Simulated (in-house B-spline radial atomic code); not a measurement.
# Rf⁸³⁺: excited configurations

Aim: the energies of several excited configurations of Rf⁸³⁺ above a reference configuration, each from its own self-consistent run.

The numbers are computed with in-house B-spline radial atomic code version 1 (Dirac-Hartree-Fock, average of configuration, Fermi nucleus, basis-set limit), except any that are marked as measured or tabulated.

**1. What is computed**

| Item | Value |
| --- | --- |
| element | rutherfordium (Z = 104) |
| charge | +83 |
| electrons | 21 |
| configuration | [Ar] 3d3 |
| Hamiltonian | Dirac-Coulomb |
| nucleus | Fermi, rms radius 5.953 fm |

The outer shells:

[Ar] 3d3
```
[Ar] core
3d [↑ ][↑ ][↑ ][  ][  ]
```

The boxes draw the filling by Hund's rule, which heavy ions in jj coupling don't follow; these runs average over all states of the configuration.

Settings, as recorded:

```ini
Z = 104
electrons = 21.0
configuration = [Ar] 3d3
hamiltonian = dirac
method = hf
spin_polarised = False
nucleus = fermi
rms_radius = 5.953235317554127
mass_number = 267
atomic_mass = 267.121787
speed_of_light = 137.035999084
```

This reference run was done before. Its total energy is -30072.628111 hartree, and its levels are (the highest eight at most):

```tsv
orbital	occupation	energy (eV)	<r> (bohr)
2s1/2	2	-38461.8	0.04596
2p1/2	2	-37528.3	0.03644
2p3/2	4	-30241.3	0.04817
3s1/2	2	-14762.3	0.1165
3p1/2	2	-14370.7	0.1081
3p3/2	4	-12450.2	0.1265
3d3/2	1.2	-11992.3	0.1073
3d5/2	1.8	-11621.1	0.1125
```

**2. [Ar] 3d2 5d1**

The settings differ from step 1 so:

```diff
@@ -2,3 +2,3 @@
 electrons = 21.0
-configuration = [Ar] 3d3
+configuration = [Ar] 3d2 5d1
 hamiltonian = dirac
```

From the run's result record (rounded, not every field):

```text
{
  "status": "converged",
  "iterations": 7,
  "energy [hartree]": {"total": -29789.6412023, "kinetic": 41842.9512489, "nuclear": -74134.1177666, "coulomb": 2795.45707204, "exact_exchange": -293.931756604},
  "breit [hartree]": {"gaunt": 55.66266, "retardation": -5.17478, "frequency_dependence": -1.721563},
  "qed [hartree]": {"self_energy": 58.44099, "uehling": -18.06477, "wichmann_kroll": 1.08579},
  "recoil [hartree]": 0.03784403,
  "total_with_corrections [hartree]": -29699.3750289,
  "orbitals [hartree, bohr; first row names the columns]": [
    ["name", "occ", "eps", "<r>"],
    ["1s1/2", 2.0, -6089.5326, 0.011242],
    ["2s1/2", 2.0, -1419.7443, 0.045943],
    ["2p1/2", 2.0, -1385.5458, 0.036423],
    ["2p3/2", 4.0, -1117.558, 0.04813],
    ["3s1/2", 2.0, -546.75494, 0.11623],
    ["3p1/2", 2.0, -532.51624, 0.1078],
    ["3p3/2", 4.0, -461.46693, 0.12605],
    ["3d3/2", 0.8, -445.44859, 0.10682],
    ["3d5/2", 1.2, -431.67532, 0.11199],
    ["5d3/2", 0.4, -151.07435, 0.38031],
    ["5d5/2", 0.6, -148.382, 0.38813]
  ],
  "sum_r [bohr^k]": {"-1": 713.2488, "1": 1.936836, "2": 0.349195},
  "energy_minus_base [hartree]": 282.986909,
  "energy_minus_base_with_corrections [hartree]": 282.641072
}
```

Wall time 0.27 s (1 thread, shared host).

energy_minus_base is the energy less that of the reference run.

**3. Configuration [Ne] 3s2 3p5 3d3 5d1**

The settings differ from step 2 so:

```diff
@@ -2,3 +2,3 @@
 electrons = 21.0
-configuration = [Ar] 3d2 5d1
+configuration = [Ne] 3s2 3p5 3d3 5d1
 hamiltonian = dirac
```

From the record:

```text
{
  "status": "converged",
  "iterations": 7,
  "energy [hartree]": {"total": -29741.0544121, "kinetic": 41698.3202389, "nuclear": -73944.3983416, "coulomb": 2792.16229512, "exact_exchange": -287.138604524},
  "breit [hartree]": {"gaunt": 55.0674, "retardation": -5.112729, "frequency_dependence": -1.672873},
  "qed [hartree]": {"self_energy": 58.27084, "uehling": -18.03709, "wichmann_kroll": 1.083662},
  "recoil [hartree]": 0.03784077,
  "total_with_corrections [hartree]": -29651.4173546,
  "orbitals [hartree, bohr; first row names the columns]": [
    ["name", "occ", "eps", "<r>"],
    ["1s1/2", 2.0, -6090.6749, 0.01124],
    ["2s1/2", 2.0, -1419.4418, 0.045934],
    ["2p1/2", 2.0, -1385.3924, 0.036439],
    ["2p3/2", 4.0, -1117.1815, 0.048167],
    ["3s1/2", 2.0, -546.03827, 0.11627],
    ["3p1/2", 1.6667, -532.30194, 0.1078],
    ["3p3/2", 3.3333, -461.36835, 0.12604],
    ["3d3/2", 1.2, -444.81325, 0.10691],
    ["3d5/2", 1.8, -431.08401, 0.11209],
    ["5d3/2", 0.4, -151.0356, 0.38038],
    ["5d5/2", 0.6, -148.34008, 0.38822]
  ],
  "sum_r [bohr^k]": {"-1": 711.4242, "1": 1.927358, "2": 0.3465263},
  "energy_minus_base [hartree]": 331.573699,
  "energy_minus_base_with_corrections [hartree]": 330.598746
}
```

It took 0.29 s on 1 thread, shared host.

**4. Configuration [Ne] 3s2 3p5 3d3 7p1**

The settings differ from step 3 so:

```diff
@@ -2,3 +2,3 @@
 electrons = 21.0
-configuration = [Ne] 3s2 3p5 3d3 5d1
+configuration = [Ne] 3s2 3p5 3d3 7p1
 hamiltonian = dirac
```

From the record:

```text
{
  "status": "converged",
  "iterations": 7,
  "energy [hartree]": {"total": -29670.1047951, "kinetic": 41630.232566, "nuclear": -73773.2465114, "coulomb": 2759.75089815, "exact_exchange": -286.841747861},
  "breit [hartree]": {"gaunt": 55.03618, "retardation": -5.102284, "frequency_dependence": -1.675985},
  "qed [hartree]": {"self_energy": 58.28115, "uehling": -18.03977, "wichmann_kroll": 1.083852},
  "recoil [hartree]": 0.03778298,
  "total_with_corrections [hartree]": -29580.4838728,
  "orbitals [hartree, bohr; first row names the columns]": [
    ["name", "occ", "eps", "<r>"],
    ["1s1/2", 2.0, -6092.3743, 0.011241],
    ["2s1/2", 2.0, -1421.1544, 0.045932],
    ["2p1/2", 2.0, -1387.1175, 0.036437],
    ["2p3/2", 4.0, -1118.8886, 0.048163],
    ["3s1/2", 2.0, -547.54009, 0.11623],
    ["3p1/2", 1.6667, -533.83101, 0.10776],
    ["3p3/2", 3.3333, -462.84211, 0.12598],
    ["3d3/2", 1.2, -446.33899, 0.10688],
    ["3d5/2", 1.8, -432.59404, 0.11206],
    ["7p1/2", 0.33333, -81.472139, 0.76034],
    ["7p3/2", 0.66667, -76.964763, 0.8057]
  ],
  "sum_r [bohr^k]": {"-1": 709.7785, "1": 2.33244, "2": 0.8784559},
  "energy_minus_base [hartree]": 402.523316,
  "energy_minus_base_with_corrections [hartree]": 401.532228
}
```

It took 0.31 s on 1 thread, shared host.

**5. [Ar] 3d2 7d1**

The settings differ from step 4 so:

```diff
@@ -2,3 +2,3 @@
 electrons = 21.0
-configuration = [Ne] 3s2 3p5 3d3 7p1
+configuration = [Ar] 3d2 7d1
 hamiltonian = dirac
```

From the record:

```text
{
  "status": "converged",
  "iterations": 7,
  "energy [hartree]": {"total": -29715.3266, "kinetic": 41765.5535239, "nuclear": -73950.1637343, "coulomb": 2762.90052063, "exact_exchange": -293.61691031},
  "breit [hartree]": {"gaunt": 55.59588, "retardation": -5.159983, "frequency_dependence": -1.721354},
  "qed [hartree]": {"self_energy": 58.44104, "uehling": -18.06563, "wichmann_kroll": 1.085841},
  "recoil [hartree]": 0.03779794,
  "total_with_corrections [hartree]": -29625.1130085,
  "orbitals [hartree, bohr; first row names the columns]": [
    ["name", "occ", "eps", "<r>"],
    ["1s1/2", 2.0, -6091.3114, 0.011242],
    ["2s1/2", 2.0, -1421.4608, 0.04594],
    ["2p1/2", 2.0, -1387.2833, 0.036421],
    ["2p3/2", 4.0, -1119.2647, 0.048125],
    ["3s1/2", 2.0, -548.25412, 0.11619],
    ["3p1/2", 2.0, -534.03899, 0.10776],
    ["3p3/2", 4.0, -462.93732, 0.126],
    ["3d3/2", 0.8, -446.97066, 0.10681],
    ["3d5/2", 1.2, -433.18227, 0.11199],
    ["7d3/2", 0.4, -75.720098, 0.79504],
    ["7d5/2", 0.6, -74.757278, 0.80589]
  ],
  "sum_r [bohr^k]": {"-1": 711.4801, "1": 2.353013, "2": 0.903753},
  "energy_minus_base [hartree]": 357.301511,
  "energy_minus_base_with_corrections [hartree]": 356.903092
}
```

Wall time 0.29 s (1 thread, shared host).

**6. Configuration [Ar] 3d2 6p1**

The settings differ from step 5 so:

```diff
@@ -2,3 +2,3 @@
 electrons = 21.0
-configuration = [Ar] 3d2 7d1
+configuration = [Ar] 3d2 6p1
 hamiltonian = dirac
```

From the record:

```text
{
  "status": "converged",
  "iterations": 7,
  "energy [hartree]": {"total": -29748.5101154, "kinetic": 41809.7107492, "nuclear": -74039.8778507, "coulomb": 2775.44474558, "exact_exchange": -293.787759492},
  "breit [hartree]": {"gaunt": 55.67509, "retardation": -5.171633, "frequency_dependence": -1.726693},
  "qed [hartree]": {"self_energy": 58.45802, "uehling": -18.06834, "wichmann_kroll": 1.086053},
  "recoil [hartree]": 0.03782322,
  "total_with_corrections [hartree]": -29658.2197921,
  "orbitals [hartree, bohr; first row names the columns]": [
    ["name", "occ", "eps", "<r>"],
    ["1s1/2", 2.0, -6090.5174, 0.011242],
    ["2s1/2", 2.0, -1420.8139, 0.045942],
    ["2p1/2", 2.0, -1386.6153, 0.036423],
    ["2p3/2", 4.0, -1118.6281, 0.048127],
    ["3s1/2", 2.0, -547.69055, 0.1162],
    ["3p1/2", 2.0, -533.47359, 0.10777],
    ["3p3/2", 4.0, -462.38405, 0.12601],
    ["3d3/2", 0.8, -446.39917, 0.10683],
    ["3d5/2", 1.2, -432.61494, 0.11201],
    ["6p1/2", 0.33333, -113.20712, 0.54372],
    ["6p3/2", 0.66667, -105.88529, 0.5823]
  ],
  "sum_r [bohr^k]": {"-1": 712.3427, "1": 2.121015, "2": 0.5452279},
  "energy_minus_base [hartree]": 324.117996,
  "energy_minus_base_with_corrections [hartree]": 323.796309
}
```

Wall time 0.27 s (1 thread, shared host).

**7. The excitation energies**

| net move | configuration | energy above the reference (eV) | with Breit, QED, recoil (eV) | largest <r> (bohr) |
| --- | --- | --- | --- | --- |
| 3d → 5d | [Ar] 3d2 5d1 | 7700.47 | 7691.06 | 0.388 |
| 3d → 6p | [Ar] 3d2 6p1 | 8819.70 | 8810.95 | 0.582 |
| 3p → 5d | [Ne] 3s2 3p5 3d3 5d1 | 9022.58 | 8996.05 | 0.388 |
| 3d → 7d | [Ar] 3d2 7d1 | 9722.67 | 9711.83 | 0.806 |
| 3p → 7p | [Ne] 3s2 3p5 3d3 7p1 | 10953.2 | 10926.2 | 0.806 |

Quantum defects of the promoted electron, δ = n − ζ/√(−2ε) with ζ = 84 and ε its orbital energy in hartree:

| promotion | δ |
| --- | --- |
| 3d → 5d | 0.141 |
| 3d → 6p | 0.293 |
| 3p → 5d | 0.141 |
| 3d → 7d | 0.148 |
| 3p → 7p | 0.295 |

The lowest of them is 3d → 5d at 7700.47 eV and the highest 3p → 7p at 10953.2 eV. Of those tabulated, the defect is largest for 7p (0.29) and least for 5d (0.14); at this charge much of the defect is relativistic. Two partly filled shells share a symmetry and can mix in the average, which may lower the energy, for: 3d → 5d; 3p → 5d; 3d → 7d; 3p → 7p. These are averages over configurations, without correlation, not spectroscopic levels.
